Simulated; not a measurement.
# InSbO4: from a guess to a relaxed structure, part 2 of 3

Aim: relax a trial structure of InSbO4 and see where it ends.

DFT PBE, scalar-relativistic, plane waves, PAW. Earlier steps stand in the parts before.

**3. Rough relaxation on the coarse mesh**

Edit input.yaml of step 2 so:

```diff
@@ -25 +25,6 @@
   eigenvalues: true
+relax:
+  adjacent_minimum: "off"
+  f_tol: 0.04
+  max_steps: 70
+  cell: { stress_tol: 0.4 }
```

Started as:

```bash
> dft run input.yaml --threads 1 --pin off --max-ram 2560MiB --backend cpu --events-out ev --progress --plain --runs-dir out
```

Log:

```text
Warning: RAYON_NUM_THREADS=1 ignored (pool sized by the plan → 1); use --threads N
Engine: dft, aarch64-unknown-linux-gnu
Pseudopotentials: kind: paw
Pseudopotential: In, paw, valence charge 13, recommended cutoff 420 eV (normal), In.paw
Pseudopotential: Sb, paw, valence charge 15, recommended cutoff 420 eV (normal), Sb.paw
Pseudopotential: O, paw, valence charge 6, recommended cutoff 420 eV (normal), O.paw
Functional definition: PBE
  parameter kappa = 0.804
  parameter beta = 0.06672455060314922
  exchange = pbe_x(kappa = kappa, mu = beta*pi^2/3)
  correlation = pbe_c(beta = beta)
Crystal: 6 atoms, lattice volume = 81.698 Å³
Basis set: ecut = 420 eV, 1583 PW (Γ), exchange–correlation on 72×72×48 points (8 copies of the dense FFT grid, shifted against one another)
Bands: 32, of which v1, the nominal top of the filled ones, is band 26 counted from 1 (25 counted from 0)
Symmetry: 8 space group operations
Space group: Cmmm (ITA 65), of the structure as read, at distance tolerance 4.3e-5 Å
k-points: 28 of 96
Non-local potential: In, projectors of the file, l = 0: 2, l = 1: 2, l = 2: 2, l = 3: 2
Non-local potential: Sb, projectors of the file, l = 0: 2, l = 1: 2, l = 2: 2, l = 3: 2
Non-local potential: O, projectors of the file, l = 0: 2, l = 1: 2, l = 2: 1
PAW form: soft (Blöchl's): semilocal exchange-correlation on the pseudo side does not see the compensation charge
PAW one-centre angular grid: In, 590 points (default); XC on 64 Gauss nodes
PAW one-centre angular grid: Sb, 590 points (default); XC on 64 Gauss nodes
PAW one-centre angular grid: O, 110 points (default); XC on 64 Gauss nodes
Initial density: superposition of atomic densities (neutral atoms: chi_scale 0, normalization atom), corrected by the library's trained network
Initial wavefunctions: pseudopotential atomic-orbital guess
Functional: x = pbe(κ = 0.804, μ = 0.2195149727645171), c = pbe(β = 0.06672455060314922)
SCF iter   1: F=—  HF=-14349.424590 eV  |F-HF|=—  |Δ(HF+E_count)|=         —  Δρ=2.08e-3  dr2=1.95e-3  ethr=1.77e-3  ⟨swp⟩=6.1  Hψ=4104  notcnv=0  defer=11
preconditioner: auto → Resta (q_TF=auto, 2.530 Å⁻¹)  ε∞=3.6  [insulator: Δε(μ)=0.558 eV  Ē_g=18.215 eV  σ=0.100 eV  W_gap=0.52  n_scr=22 (ndim 8)  ℏωp=29.6 eV  f_vac=0.057  D(μ)=0.47/eV (n_scr^D=0)  ε∞_Penn≈3.6]
SCF iter   2: F=—  HF=-14349.424742 eV  |F-HF|=—  |Δ(HF+E_count)|=   1.52e-4  Δρ=1.21e-3  dr2=5.44e-4  ethr=3.76e-6  ⟨swp⟩=2.0  Hψ=1810  notcnv=0  defer=15
SCF iter   3: F=—  HF=-14349.424957 eV  |F-HF|=—  |Δ(HF+E_count)|=   2.15e-4  Δρ=6.72e-4  dr2=3.96e-4  ethr=1.05e-6  ⟨swp⟩=2.1  Hψ=1394  notcnv=0  defer=15
SCF iter   4: F=—  HF=-14349.424933 eV  |F-HF|=—  |Δ(HF+E_count)|=   2.36e-5  Δρ=1.43e-4  dr2=1.30e-5  ethr=7.61e-7  ⟨swp⟩=2.0  Hψ=1039  notcnv=0  defer=15
SCF iter   5: F=—  HF=-14349.424940 eV  |F-HF|=—  |Δ(HF+E_count)|=   6.49e-6  Δρ=5.84e-5  dr2=2.53e-6  ethr=2.50e-8  ⟨swp⟩=2.0  Hψ=1469  notcnv=0  defer=15
SCF iter   6: F=—  HF=-14349.424941 eV  |F-HF|=—  |Δ(HF+E_count)|=   1.26e-6  Δρ=2.27e-5  dr2=3.43e-7  ethr=4.87e-9  ⟨swp⟩=2.0  Hψ=1577  notcnv=0  defer=15
SCF iter   7: F=-14349.424941 eV  HF=-14349.424941 eV  |F-HF|=2.00e-8  |Δ(HF+E_count)|=   6.98e-8  Δρ=1.14e-5  dr2=8.98e-8  ethr=1.92e-10  ⟨swp⟩=9.6  Hψ=4142  notcnv=0
SCF 1 converged in 7 iterations: F = -14349.424941 eV  dr2 = 8.98e-8
relax step   1: F+E_penalty+E_count = -14349.42494127 eV  Δ(F+E_penalty+E_count) = +0.000e0 eV  max|allowed force component| = 3.523e0 eV/Å  Δτ_max = 0.0000 Å  P = -5.885 GPa  Ω = 81.698 Å³  (7 SCF iters, dr2 threshold 1.00e-7 eV, accepted)
Crystal: 6 atoms, lattice volume = 76.672 Å³
Basis set: ecut = 420 eV, 1495 PW (Γ), exchange–correlation on 72×72×48 points (8 copies of the dense FFT grid, shifted against one another)
Initial density: handed on by an earlier stage of this run
Initial wavefunctions: those handed on with the density
iter 1 solved again at ethr=6.34e-4 eV; its pass at ethr=3.10e-3 eV (dr2=3.30e-1 eV) is discarded
SCF iter   1: F=—  HF=-14350.811957 eV  |F-HF|=—  |Δ(HF+E_count)|=         —  Δρ=2.94e-2  dr2=3.33e-1  ethr=6.34e-4  ⟨swp⟩=1.0  Hψ=4520  notcnv=0
preconditioner: auto → Resta (q_TF=auto, 2.557 Å⁻¹)  ε∞=3.5  [insulator: Δε(μ)=0.379 eV  Ē_g=19.210 eV  σ=0.100 eV  W_gap=0.99  n_scr=18 (ndim 8)  ℏωp=30.6 eV  f_vac=0.027  D(μ)=0.01/eV (n_scr^D=0)  ε∞_Penn≈3.5]
SCF iter   2: F=—  HF=-14350.750137 eV  |F-HF|=—  |Δ(HF+E_count)|=   6.18e-2  Δρ=1.22e-2  dr2=3.32e-2  ethr=6.34e-4  ⟨swp⟩=2.2  Hψ=1446  notcnv=0
SCF iter   3: F=—  HF=-14350.752950 eV  |F-HF|=—  |Δ(HF+E_count)|=   2.81e-3  Δρ=5.76e-3  dr2=8.35e-3  ethr=6.39e-5  ⟨swp⟩=1.8  Hψ=1221  notcnv=0
SCF iter   4: F=—  HF=-14350.754589 eV  |F-HF|=—  |Δ(HF+E_count)|=   1.64e-3  Δρ=1.56e-3  dr2=1.62e-3  ethr=1.61e-5  ⟨swp⟩=2.0  Hψ=1217  notcnv=0
SCF iter   5: F=—  HF=-14350.754356 eV  |F-HF|=—  |Δ(HF+E_count)|=   2.33e-4  Δρ=4.65e-4  dr2=1.33e-4  ethr=3.11e-6  ⟨swp⟩=2.1  Hψ=1239  notcnv=0  defer=2
SCF iter   6: F=—  HF=-14350.754393 eV  |F-HF|=—  |Δ(HF+E_count)|=   3.70e-5  Δρ=1.18e-4  dr2=1.04e-5  ethr=2.55e-7  ⟨swp⟩=2.2  Hψ=1289  notcnv=0  defer=2
SCF iter   7: F=-14350.754403 eV  HF=-14350.754403 eV  |F-HF|=3.07e-7  |Δ(HF+E_count)|=   9.88e-6  Δρ=2.04e-5  dr2=3.92e-7  ethr=1.15e-9  ⟨swp⟩=6.8  Hψ=4649  notcnv=0
SCF 2 converged in 7 iterations: F = -14350.754403 eV  dr2 = 3.92e-7
relax step   2: F+E_penalty+E_count = -14350.75440299 eV  Δ(F+E_penalty+E_count) = -1.329e0 eV  max|allowed force component| = 4.929e-1 eV/Å  Δτ_max = 0.1514 Å  P = -0.425 GPa  Ω = 76.672 Å³  energy of the carried Pulay correction = +2.205e-2 eV  (7 SCF iters, dr2 threshold 6.00e-7 eV, accepted)
Crystal: 6 atoms, lattice volume = 76.288 Å³
Basis set: ecut = 420 eV, 1483 PW (Γ), exchange–correlation on 72×72×48 points (8 copies of the dense FFT grid, shifted against one another)
iter 1 solved again at ethr=5.87e-5 eV; its pass at ethr=3.10e-3 eV (dr2=3.05e-2 eV) is discarded
SCF iter   1: F=—  HF=-14350.793593 eV  |F-HF|=—  |Δ(HF+E_count)|=         —  Δρ=9.17e-3  dr2=3.08e-2  ethr=5.87e-5  ⟨swp⟩=1.8  Hψ=4526  notcnv=0
preconditioner: auto → Resta (q_TF=auto, 2.559 Å⁻¹)  ε∞=3.5  [insulator: Δε(μ)=0.499 eV  Ē_g=19.365 eV  σ=0.100 eV  W_gap=1.00  n_scr=18 (ndim 8)  ℏωp=30.7 eV  f_vac=0.044  D(μ)=0.00/eV (n_scr^D=0)  ε∞_Penn≈3.5]
SCF iter   2: F=—  HF=-14350.787956 eV  |F-HF|=—  |Δ(HF+E_count)|=   5.64e-3  Δρ=4.08e-3  dr2=6.11e-3  ethr=5.87e-5  ⟨swp⟩=2.0  Hψ=1268  notcnv=0
SCF iter   3: F=—  HF=-14350.787429 eV  |F-HF|=—  |Δ(HF+E_count)|=   5.27e-4  Δρ=2.04e-3  dr2=1.48e-3  ethr=1.17e-5  ⟨swp⟩=2.0  Hψ=1141  notcnv=0
SCF iter   4: F=—  HF=-14350.787435 eV  |F-HF|=—  |Δ(HF+E_count)|=   5.55e-6  Δρ=5.37e-4  dr2=1.91e-4  ethr=2.85e-6  ⟨swp⟩=2.0  Hψ=1277  notcnv=0
SCF iter   5: F=—  HF=-14350.787457 eV  |F-HF|=—  |Δ(HF+E_count)|=   2.24e-5  Δρ=1.89e-4  dr2=1.75e-5  ethr=3.67e-7  ⟨swp⟩=2.0  Hψ=1318  notcnv=0
SCF iter   6: F=—  HF=-14350.787465 eV  |F-HF|=—  |Δ(HF+E_count)|=   7.94e-6  Δρ=3.82e-5  dr2=6.92e-7  ethr=3.37e-8  ⟨swp⟩=2.0  Hψ=1228  notcnv=0
SCF iter   7: F=-14350.787466 eV  HF=-14350.787466 eV  |F-HF|=2.58e-8  |Δ(HF+E_count)|=   9.12e-7  Δρ=5.95e-6  dr2=1.84e-8  ethr=1.15e-9  ⟨swp⟩=5.7  Hψ=3739  notcnv=0
SCF 3 converged in 7 iterations: F = -14350.787466 eV  dr2 = 1.84e-8
relax step   3: F+E_penalty+E_count = -14350.78746594 eV  Δ(F+E_penalty+E_count) = -3.306e-2 eV  max|allowed force component| = 6.997e-1 eV/Å  Δτ_max = 0.0489 Å  P = +1.613 GPa  Ω = 76.288 Å³  energy of the carried Pulay correction = +2.379e-2 eV  (7 SCF iters, dr2 threshold 6.00e-7 eV, accepted)
Crystal: 6 atoms, lattice volume = 76.988 Å³
Basis set: ecut = 420 eV, 1507 PW (Γ), exchange–correlation on 72×72×48 points (8 copies of the dense FFT grid, shifted against one another)
iter 1 solved again at ethr=1.43e-5 eV; its pass at ethr=3.10e-3 eV (dr2=7.46e-3 eV) is discarded
SCF iter   1: F=—  HF=-14350.810773 eV  |F-HF|=—  |Δ(HF+E_count)|=         —  Δρ=4.75e-3  dr2=7.54e-3  ethr=1.43e-5  ⟨swp⟩=1.1  Hψ=4324  notcnv=0
preconditioner: auto → Resta (q_TF=auto, 2.556 Å⁻¹)  ε∞=3.5  [insulator: Δε(μ)=0.373 eV  Ē_g=19.274 eV  σ=0.100 eV  W_gap=0.99  n_scr=18 (ndim 8)  ℏωp=30.5 eV  f_vac=0.049  D(μ)=0.01/eV (n_scr^D=0)  ε∞_Penn≈3.5]
SCF iter   2: F=—  HF=-14350.809424 eV  |F-HF|=—  |Δ(HF+E_count)|=   1.35e-3  Δρ=2.28e-3  dr2=1.65e-3  ethr=1.43e-5  ⟨swp⟩=2.0  Hψ=1161  notcnv=0
SCF iter   3: F=—  HF=-14350.809290 eV  |F-HF|=—  |Δ(HF+E_count)|=   1.34e-4  Δρ=8.38e-4  dr2=3.56e-4  ethr=3.18e-6  ⟨swp⟩=2.0  Hψ=1210  notcnv=0
SCF iter   4: F=—  HF=-14350.809287 eV  |F-HF|=—  |Δ(HF+E_count)|=   2.73e-6  Δρ=2.44e-4  dr2=3.40e-5  ethr=6.84e-7  ⟨swp⟩=2.0  Hψ=1299  notcnv=0
SCF iter   5: F=—  HF=-14350.809286 eV  |F-HF|=—  |Δ(HF+E_count)|=   1.23e-6  Δρ=9.51e-5  dr2=3.92e-6  ethr=6.55e-8  ⟨swp⟩=2.0  Hψ=1230  notcnv=0
SCF iter   6: F=-14350.809287 eV  HF=-14350.809287 eV  |F-HF|=2.51e-7  |Δ(HF+E_count)|=   1.09e-6  Δρ=2.29e-5  dr2=2.35e-7  ethr=1.15e-9  ⟨swp⟩=6.8  Hψ=3905  notcnv=0
SCF 4 converged in 6 iterations: F = -14350.809287 eV  dr2 = 2.35e-7
relax step   4: F+E_penalty+E_count = -14350.80928706 eV  Δ(F+E_penalty+E_count) = -2.182e-2 eV  max|allowed force component| = 2.582e-2 eV/Å  Δτ_max = 0.0288 Å  P = +0.175 GPa  Ω = 76.988 Å³  energy of the carried Pulay correction = +2.062e-2 eV  (6 SCF iters, dr2 threshold 6.00e-7 eV, accepted)
Crystal: 6 atoms, lattice volume = 77.100 Å³
Basis set: ecut = 420 eV, 1519 PW (Γ), exchange–correlation on 72×72×48 points (8 copies of the dense FFT grid, shifted against one another)
iter 1 solved again at ethr=5.62e-8 eV; its pass at ethr=3.10e-3 eV (dr2=2.92e-5 eV) is discarded
SCF iter   1: F=—  HF=-14350.809192 eV  |F-HF|=—  |Δ(HF+E_count)|=         —  Δρ=2.81e-4  dr2=3.56e-5  ethr=5.62e-8  ⟨swp⟩=3.0  Hψ=4690  notcnv=0
preconditioner: auto → Resta (q_TF=auto, 2.555 Å⁻¹)  ε∞=3.5  [insulator: Δε(μ)=0.383 eV  Ē_g=19.270 eV  σ=0.100 eV  W_gap=0.99  n_scr=18 (ndim 8)  ℏωp=30.5 eV  f_vac=0.048  D(μ)=0.01/eV (n_scr^D=0)  ε∞_Penn≈3.5]
SCF iter   2: F=—  HF=-14350.809237 eV  |F-HF|=—  |Δ(HF+E_count)|=   4.50e-5  Δρ=1.46e-4  dr2=9.19e-6  ethr=5.62e-8  ⟨swp⟩=2.5  Hψ=1471  notcnv=0
SCF iter   3: F=—  HF=-14350.809237 eV  |F-HF|=—  |Δ(HF+E_count)|=   3.16e-7  Δρ=5.00e-5  dr2=1.85e-6  ethr=1.77e-8  ⟨swp⟩=2.7  Hψ=1632  notcnv=0
SCF iter   4: F=-14350.809237 eV  HF=-14350.809237 eV  |F-HF|=4.38e-9  |Δ(HF+E_count)|=   8.78e-8  Δρ=1.56e-5  dr2=1.56e-7  ethr=1.15e-9  ⟨swp⟩=6.7  Hψ=3886  notcnv=0
SCF 5 converged in 4 iterations: F = -14350.809237 eV  dr2 = 1.56e-7
relax step   5: F+E_penalty+E_count = -14350.80923736 eV  Δ(F+E_penalty+E_count) = +4.970e-5 eV  max|allowed force component| = 1.922e-2 eV/Å  Δτ_max = 0.0005 Å  P = +0.024 GPa  Ω = 77.100 Å³  energy of the carried Pulay correction = +2.012e-2 eV  (4 SCF iters, dr2 threshold 6.00e-7 eV, accepted)
Initial wavefunctions: pseudopotential atomic-orbital guess (no wavefunctions were taken with the density)
iter 1 solved again at ethr=8.41e-8 eV; its pass at ethr=3.10e-3 eV (dr2=4.37e-5 eV) is discarded
SCF iter   1: F=—  HF=-14350.796259 eV  |F-HF|=—  |Δ(HF+E_count)|=         —  Δρ=4.24e-4  dr2=1.85e-5  ethr=8.41e-8  ⟨swp⟩=3.0  Hψ=6358  notcnv=0
preconditioner: auto → Resta (q_TF=auto, 2.555 Å⁻¹)  ε∞=3.5  [insulator: Δε(μ)=0.383 eV  Ē_g=19.271 eV  σ=0.100 eV  W_gap=0.99  n_scr=18 (ndim 8)  ℏωp=30.5 eV  f_vac=0.048  D(μ)=0.01/eV (n_scr^D=0)  ε∞_Penn≈3.5]
SCF iter   2: F=—  HF=-14350.796344 eV  |F-HF|=—  |Δ(HF+E_count)|=   8.47e-5  Δρ=2.09e-4  dr2=5.06e-6  ethr=3.55e-8  ⟨swp⟩=2.2  Hψ=1437  notcnv=0
SCF iter   3: F=—  HF=-14350.796357 eV  |F-HF|=—  |Δ(HF+E_count)|=   1.34e-5  Δρ=6.09e-5  dr2=5.15e-7  ethr=9.74e-9  ⟨swp⟩=2.0  Hψ=1224  notcnv=0
SCF iter   4: F=—  HF=-14350.796358 eV  |F-HF|=—  |Δ(HF+E_count)|=   9.53e-7  Δρ=4.15e-6  dr2=5.54e-9  ethr=9.89e-10  ⟨swp⟩=2.0  Hψ=1484  notcnv=0
SCF iter   5: F=-14350.796358 eV  HF=-14350.796358 eV  |F-HF|=7.53e-10  |Δ(HF+E_count)|=   8.01e-9  Δρ=1.02e-6  dr2=6.42e-10  ethr=7.38e-12  ⟨swp⟩=4.6  Hψ=3270  notcnv=0
SCF 6 converged in 5 iterations: F = -14350.796358 eV  dr2 = 6.42e-10
relax step   6: F+E_penalty+E_count = -14350.79635801 eV  Δ(F+E_penalty+E_count) = +1.288e-2 eV  max|allowed force component| = 1.797e-2 eV/Å  Δτ_max = 0.0000 Å  P = -0.277 GPa  Ω = 77.100 Å³  stress off target by 4.53e-1 GPa  SCF on the basis re-selected at this cell (its energy is not comparable with the rows above)  (5 SCF iters)
basis re-selected at this cell: Δ(F+E_penalty+E_count) = +1.288e-2 eV, ΔP = -0.300 GPa vs the last step (what re-selecting the basis moved, of the pressure what is left beyond the Pulay correction that the steps carried, after the strain that the cell walked since its last selection, with what the two solves' SCF thresholds leave and, on support functions, any second-order correction that the steps lacked; it is no measure of the basis error at this ecutwfc). This SCF's stress stands 4.53e-1 GPa from its target on what of the cell is left free (relax.cell.stress_tol is 4.00e-1 GPa) and its largest allowed force component is 1.80e-2 eV/Å (relax.f_tol is 4.00e-2 eV/Å): not within both, so this SCF does not close the relaxation
Crystal: 6 atoms, lattice volume = 76.960 Å³
Basis set: ecut = 420 eV, 1511 PW (Γ), exchange–correlation on 72×72×48 points (8 copies of the dense FFT grid, shifted against one another)
iter 1 solved again at ethr=2.55e-7 eV; its pass at ethr=3.10e-3 eV (dr2=1.33e-4 eV) is discarded
SCF iter   1: F=—  HF=-14350.797066 eV  |F-HF|=—  |Δ(HF+E_count)|=         —  Δρ=4.25e-4  dr2=1.17e-4  ethr=2.55e-7  ⟨swp⟩=2.0  Hψ=4130  notcnv=0
preconditioner: auto → Resta (q_TF=auto, 2.556 Å⁻¹)  ε∞=3.5  [insulator: Δε(μ)=0.409 eV  Ē_g=19.292 eV  σ=0.100 eV  W_gap=1.00  n_scr=18 (ndim 8)  ℏωp=30.5 eV  f_vac=0.048  D(μ)=0.00/eV (n_scr^D=0)  ε∞_Penn≈3.5]
SCF iter   2: F=—  HF=-14350.797088 eV  |F-HF|=—  |Δ(HF+E_count)|=   2.18e-5  Δρ=1.58e-4  dr2=1.28e-5  ethr=2.26e-7  ⟨swp⟩=2.0  Hψ=1330  notcnv=0
SCF iter   3: F=—  HF=-14350.797086 eV  |F-HF|=—  |Δ(HF+E_count)|=   2.23e-6  Δρ=7.59e-5  dr2=4.02e-6  ethr=2.45e-8  ⟨swp⟩=2.1  Hψ=1209  notcnv=0
SCF iter   4: F=—  HF=-14350.797085 eV  |F-HF|=—  |Δ(HF+E_count)|=   3.95e-7  Δρ=3.74e-5  dr2=9.66e-7  ethr=7.73e-9  ⟨swp⟩=2.2  Hψ=1294  notcnv=0
SCF iter   5: F=-14350.797085 eV  HF=-14350.797085 eV  |F-HF|=2.03e-8  |Δ(HF+E_count)|=   1.28e-7  Δρ=9.74e-6  dr2=6.71e-8  ethr=9.87e-10  ⟨swp⟩=5.6  Hψ=3682  notcnv=0
SCF 7 converged in 5 iterations: F = -14350.797085 eV  dr2 = 6.71e-8
relax step   7: F+E_penalty+E_count = -14350.79708515 eV  Δ(F+E_penalty+E_count) = -7.271e-4 eV  max|allowed force component| = 1.189e-2 eV/Å  Δτ_max = 0.0012 Å  P = +0.096 GPa  Ω = 76.960 Å³  energy of the carried Pulay correction = +5.891e-4 eV  (5 SCF iters, dr2 threshold 5.13e-7 eV, accepted)
iter 1 solved again at ethr=5.29e-8 eV; its pass at ethr=3.10e-3 eV (dr2=2.75e-5 eV) is discarded
SCF iter   1: F=—  HF=-14350.796519 eV  |F-HF|=—  |Δ(HF+E_count)|=         —  Δρ=2.02e-5  dr2=1.07e-7  ethr=5.29e-8  ⟨swp⟩=3.1  Hψ=6558  notcnv=0
preconditioner: auto → Resta (q_TF=auto, 2.556 Å⁻¹)  ε∞=3.5  [insulator: Δε(μ)=0.407 eV  Ē_g=19.290 eV  σ=0.100 eV  W_gap=1.00  n_scr=18 (ndim 8)  ℏωp=30.5 eV  f_vac=0.048  D(μ)=0.00/eV (n_scr^D=0)  ε∞_Penn≈3.5]
SCF iter   2: F=—  HF=-14350.796564 eV  |F-HF|=—  |Δ(HF+E_count)|=   4.57e-5  Δρ=9.75e-6  dr2=3.85e-8  ethr=2.05e-10  ⟨swp⟩=2.0  Hψ=1578  notcnv=0
SCF iter   3: F=—  HF=-14350.796564 eV  |F-HF|=—  |Δ(HF+E_count)|=   3.02e-8  Δρ=4.53e-6  dr2=1.19e-8  ethr=7.41e-11  ⟨swp⟩=2.2  Hψ=1201  notcnv=0
SCF iter   4: F=-14350.796564 eV  HF=-14350.796564 eV  |F-HF|=2.00e-9  |Δ(HF+E_count)|=   9.71e-9  Δρ=2.30e-6  dr2=3.40e-9  ethr=7.38e-12  ⟨swp⟩=3.5  Hψ=3945  notcnv=0
SCF 8 converged in 4 iterations: F = -14350.796564 eV  dr2 = 3.40e-9
relax step   8: F+E_penalty+E_count = -14350.79656442 eV  Δ(F+E_penalty+E_count) = +5.207e-4 eV  max|allowed force component| = 1.183e-2 eV/Å  Δτ_max = 0.0000 Å  P = +0.089 GPa  Ω = 76.960 Å³  stress off target by 1.42e-1 GPa  SCF on the basis re-selected at this cell (its energy is not comparable with the rows above)  (4 SCF iters)
basis re-selected at this cell: Δ(F+E_penalty+E_count) = +5.207e-4 eV, ΔP = -0.007 GPa vs the last step (what re-selecting the basis moved, of the pressure what is left beyond the Pulay correction that the steps carried, after the strain that the cell walked since its last selection, with what the two solves' SCF thresholds leave and, on support functions, any second-order correction that the steps lacked; it is no measure of the basis error at this ecutwfc). This SCF's stress stands 1.42e-1 GPa from its target on what of the cell is left free (relax.cell.stress_tol is 4.00e-1 GPa) and its largest allowed force component is 1.18e-2 eV/Å (relax.f_tol is 4.00e-2 eV/Å): within both
SCF converged after 4 iterations
Free energy (F): -14350.796564 eV
Harris-Foulkes:  -14350.796564 eV  (|F-HF|=2.00e-9)
Internal energy: -14350.796546 eV  (E = F + TS)
E sigma→0 (E₀):  -14350.796555 eV
Entropy (-TS):   -0.000019 eV (-0.003 meV/atom)
Fermi energy:    8.504400 eV
--- Per-component energies (eV) ---
  E_band       = -189.496016
  E_kinetic    = 1154.214279
  E_local      = -3982.862251  (includes V_loc(G=0)·N_el)
  E_nonlocal   = 934.731611
  E_hartree    = 1619.363432
  E_xc         = -645.439961
  E_vxc        = -568.539699  (∫ρ·V_xc dr)
  E_paw        = -9378.417773  (= ΣΔE_a)
  E_vpaw       = -965.776495  (= ΣTr[D̂ρ^β])
  E_aug_tail   = 0.009742  (compensation charges beyond the density's cutoff)
  E_ewald      = -4052.395624
  E_smearing   = -0.000019  (= −TS)
  E_closure    = 0.000000  (closes the sum)
  Σ components = -14350.796564   (vs F -14350.796564, Δ=0.00e0)
--- Forces (eV/Å), atoms counted from 1 ---
  atom   1  In    -0.00000000     0.00000000    -0.00000000
  atom   2  Sb     0.00000000     0.00000000     0.00000000
  atom   3  O      0.00419095     0.00000000    -0.00000000
  atom   4  O     -0.00419095     0.00000000     0.00000000
  atom   5  O      0.00000000    -0.01182970    -0.00000000
  atom   6  O     -0.00000000     0.01182970     0.00000000
  max |Σ_I F_I| component: 1.73e-18 eV/Å
--- Stress (GPa, compression-positive) ---
        0.078554       0.000000       0.000000
        0.000000       0.046387      -0.000000
        0.000000      -0.000000       0.141935
  P = ⅓ Tr σ = 0.0890 GPa (0.890 kbar)
--- Band table (eV; the first three rows and the last of 28) ---
  k-point 0: bands = ["-20.5852", "-20.5049", "-20.4737", "-20.3849", "-20.3118", "-10.7886", "-8.7718", "-8.7358", "-8.4995", "-4.2666", "-4.2531", "-4.0132", "-3.9438", "-3.6811", "0.1250", "3.7167", "4.0997", "4.9575", "5.4492", "6.3340", "6.4307", "6.6561", "7.3667", "7.5875", "7.6867", "8.3009", "8.7079", "12.8241", "14.2328", "15.7633", "17.7000", "18.4441"]
  k-point 1: bands = ["-20.5597", "-20.5087", "-20.4858", "-20.3836", "-20.3209", "-10.5762", "-8.8301", "-8.5909", "-8.4925", "-4.1707", "-4.0554", "-3.9996", "-3.9960", "-3.7830", "-0.0476", "3.7136", "4.0153", "4.9334", "5.5165", "5.6183", "5.7303", "6.1057", "6.5723", "7.5638", "7.7368", "8.0953", "10.2159", "14.0646", "14.6203", "16.5559", "16.8438", "19.2219"]
  k-point 2: bands = ["-20.5772", "-20.5347", "-20.4210", "-20.3809", "-20.3391", "-10.0079", "-9.0052", "-8.6181", "-8.2058", "-4.0990", "-4.0525", "-3.9724", "-3.9257", "-3.6418", "-0.4353", "3.1735", "3.8359", "4.5437", "4.7243", "5.4045", "5.4181", "5.9164", "6.0988", "7.4382", "7.4651", "7.5366", "12.0525", "14.8997", "16.2526", "16.6076", "17.8113", "18.7202"]
  k-point 27: bands = ["-20.6115", "-20.5297", "-20.3813", "-20.3786", "-20.3484", "-9.4165", "-9.1418", "-8.7965", "-8.0711", "-4.1655", "-4.0667", "-3.9415", "-3.8463", "-3.4259", "-1.0633", "1.8914", "2.7853", "4.0883", "5.3354", "5.7468", "6.1245", "6.2734", "7.3827", "7.4469", "7.4734", "7.5154", "11.7856", "13.3336", "16.5814", "17.2955", "17.6948", "18.6704"]
--- Relaxed structure (6 steps of the walk, 6 accepted, 2 SCFs on fresh bases) ---
  F+E_penalty+E_count = -14350.79656442 eV   max|allowed force component| = 1.183e-2 eV/Å   (the final SCF, on the basis selected at the relaxed cell)
  cell:  # Å, volume = 76.9603 Å³
    - [3.543354795954432, -3.3663322063122845, 0.0]
    - [3.543354795954432, 3.3663322063122845, 0.0]
    - [0.0, 0.0, 3.2260074200164577]
  atoms:
    - { symbol: In, position: [0.49999999999999994, 0.49999999999999994, 0.5000000000000001] }
    - { symbol: Sb, position: [6.399418856051981e-22, 6.399418856051981e-22, 0.0] }
    - { symbol: O, position: [0.1821045100816782, 0.1821045100816782, 0.5000000000000001] }
    - { symbol: O, position: [0.8178954899183218, 0.8178954899183218, 0.5000000000000001] }
    - { symbol: O, position: [0.7068785432716154, 0.2931214567283845, 0.0] }
    - { symbol: O, position: [0.2931214567283845, 0.7068785432716154, 0.0] }
```

It took 37 s on 1 thread of Arm Neoverse V1, shared host; peak memory 0.39 GiB.

The steps of the relaxation:

| step | energy from step 1 (eV/cell) | largest force component (eV/Å) | pressure (GPa) | volume (Å³) |
| --- | --- | --- | --- | --- |
| 1 | 0.0000 | 3.5227 | -5.89 | 81.70 |
| 2 | -1.3295 | 0.4929 | -0.43 | 76.67 |
| 3 | -1.3625 | 0.6997 | 1.61 | 76.29 |
| 4 | -1.3843 | 0.0258 | 0.17 | 76.99 |
| 5 | -1.3843 | 0.0192 | 0.02 | 77.10 |
| 6 | -1.3714 | 0.0180 | -0.28 | 77.10 |
| 7 | -1.3721 | 0.0119 | 0.10 | 76.96 |
| 8 | -1.3716 | 0.0118 | 0.09 | 76.96 |

Step 1 is the start. Steps 6, 8 each repeat the geometry before them on a plane-wave basis chosen anew, so the energy can jump there without any move.

Lengths and angles in the start's conventional setting:

|  | before | after | change |
| --- | --- | --- | --- |
| a (Å) | 7.059 | 7.087 | +0.4 % |
| b (Å) | 7.083 | 6.733 | -5.0 % |
| c (Å) | 3.268 | 3.226 | -1.3 % |
| volume (Å³/atom) | 13.62 | 12.83 | -5.8 % |
| shortest distance (Å) | 2.094 | 1.973 | -5.8 % |
| space group (0.01 Å) | Cmmm | Cmmm | same |

The run keeps the 8 symmetry operations of the start, so it could not have lowered the symmetry.

(Part 2 of 3 ends here.)
